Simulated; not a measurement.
# LiMoN2 (R3m): frozen displacement of one atom from a Python script

A script is to give a frozen displacement of one atom; the system is LiMoN2 (R3m).

Program: the Python package of the program. Level of theory: DFT LDA, plane waves, PAW. These are calculated values, not measurements.

**1. The structure**

The structure is trigonal, space group R3m (No. 160). Conventional cell: a = 2.891 Å, b = 2.891 Å, c = 15.897 Å, α = 90.00°, β = 90.00°, γ = 120.00°. Li (site symmetry 3m) is surrounded by 6 N at 2.13 to 2.26 Å. Mo (site symmetry 3m) is surrounded by 6 N at 2.07 Å. N (site symmetry 3m) is surrounded by 3 Mo at 2.07 Å and 3 Li at 2.26 Å. N (site symmetry 3m) is surrounded by 3 Mo at 2.07 Å and 3 Li at 2.13 Å.

The script reads limon2.xyz:

```xyz
4
Lattice="1.44569049 0.83466979 5.29899402 -1.44569049 0.83466979 5.29899402 0.0 -1.66933958 5.29899402" Properties=species:S:1:pos:R:3 pbc="T T T"
Li    0.00000000    0.00000000    6.57493884
Mo   -0.00000000    0.00000000    9.31441107
N     0.00000000    0.00000000   13.39519482
N     0.00000000    0.00000000   15.84220233
```

**2. The code**

Contents of push.py:

```python
import dft as az
import numpy as np

crystal = az.Crystal.from_extxyz("limon2.xyz")

inverse = np.linalg.inv(np.array(crystal.lattice.vectors))
home = np.array(crystal.sites[3].position)
values = np.linspace(-0.02, 0.02, 5)
energies, pulls = [], []
for shift in values:
    moved = crystal.move(3, to=home + shift * inverse[0])
    job = (
        moved.calculation()
        .occupations("fermi_dirac", width=100 * az.meV)
        .basis(470)
        .functional("lda")
        .scf(tolerance=1e-05)
        .accuracy("medium")
        .kpoints(spacing=0.23)
        .forces()
    )
    summary = job.run(threads=1, pin="off").report
    energies.append(summary["free_energy_ev"])
    pulls.append(summary["forces_ev_ang"][3][0])

print("shift (A)   dE (eV)   force along x (eV/A)")
for shift, e, f in zip(values, energies, pulls):
    print(f"{shift:8.3f} {e - energies[2]:10.5f} {f:12.4f}")
print(f"stiffness from energies {2 * np.polyfit(values, energies, 2)[0]:.3f}, from forces {-np.polyfit(values, pulls, 1)[0]:.3f} eV/A^2")
```

**3. What the engine is handed**

The package turns the script's settings into the engine's input (first run):

```yaml
crystal:
  lattice:
    - [1.44569049, 0.83466979, 5.29899402]
    - [-1.44569049, 0.83466979, 5.29899402]
    - [0.0, -1.66933958, 5.29899402]
  atoms:
    - { symbol: Li, position: [0.4135966698071495, 0.4135966698071495, 0.4135966698071495] }
    - { symbol: Mo, position: [0.5859232296321784, 0.5859232296321784, 0.5859232296321784] }
    - { symbol: "N", position: [0.8426250196070234, 0.8426250196070234, 0.8426250196070234] }
    - { symbol: "N", position: [0.9896369700011167, 1.0034711898001278, 0.9965540799006223] }
accuracy: medium
basis:
  ecutwfc: 470.0
kpoints:
  mp_grid:
    kspacing: 0.23
hamiltonian:
  xc: lda
scf:
  convergence:
    dr2_threshold: 1.0e-05
  occupations:
    method: fermi_dirac
    width: 0.1
output:
  forces: true
```

**4. The run**

Started as:

```console
$ python push.py
```

Log:

```text
DeckWarning: scf.convergence.dr2_threshold = 1e-5 eV is looser than this run's default, which is 1e-7 eV or tighter. The error in the forces grows as the threshold's square root, so leave the key out unless less accurate forces are enough
shift (A)   dE (eV)   force along x (eV/A)
  -0.020    0.00130       0.1299
  -0.010    0.00032       0.0649
   0.000    0.00000       0.0000
   0.010    0.00032      -0.0649
   0.020    0.00130      -0.1299
stiffness from energies 6.489, from forces 6.491 eV/A^2
```

(Warnings from the package without file and line.)

Wall time 2.8 min (1 thread of Arm Neoverse V2, shared host); peak memory 0.98 GiB.

**5. What changed from run to run**

The engine's inputs for some of the other runs:

Run 2, against run 1:

```diff
@@ -10 +10 @@
-    - { symbol: "N", position: [0.9896369700011167, 1.0034711898001278, 0.9965540799006223] }
+    - { symbol: "N", position: [0.9930955249508695, 1.000012634850375, 0.9965540799006223] }
```

Run 3, against run 1:

```diff
@@ -10 +10 @@
-    - { symbol: "N", position: [0.9896369700011167, 1.0034711898001278, 0.9965540799006223] }
+    - { symbol: "N", position: [0.9965540799006223, 0.9965540799006223, 0.9965540799006223] }
```

Run 5, against run 1:

```diff
@@ -10 +10 @@
-    - { symbol: "N", position: [0.9896369700011167, 1.0034711898001278, 0.9965540799006223] }
+    - { symbol: "N", position: [1.0034711898001278, 0.9896369700011167, 0.9965540799006223] }
```

**6. Run by run**

The 5 runs, in the order started:

```csv
run,shift of atom 4 from run 1 (Å),energy from run 3 (meV/atom),SCF cycles,CPU time (s)
1,0.000,0.32,6,40
2,0.010,0.08,6,40
3,0.020,0.00,6,8.8
4,0.030,0.08,6,40
5,0.040,0.32,6,40
```

Energies are free energies F = E - TS of the smeared occupations. 

**7. What came out**

| quantity | value |
| --- | --- |
| runs compared | 5 |
| range of energy | 0.32 meV/atom |
| lowest point, shift of atom 4 from run 1 (Å) | 0.020 |

What this shows: The curvature of the energy gives 6.489 eV/Å² and the slope of the force 6.491 eV/Å², a positive curvature. Notes:
- No spin polarisation was allowed.
- For a metal this k-point mesh is coarse: on a finer one energies can move by several to tens of meV an atom and pressures by half a GPa or more, differences at one mesh by less.
- In a metal a curvature from energy changes of a few meV or less hangs on mesh and smearing, in size and even in sign.
- This cell is a computed structure, which may not be the phase found in nature.
- All periodic images of the atom move with it, so the curvature is one diagonal element of the zone-centre force constants and no normal mode; a positive value doesn't exclude soft modes in which several atoms move.
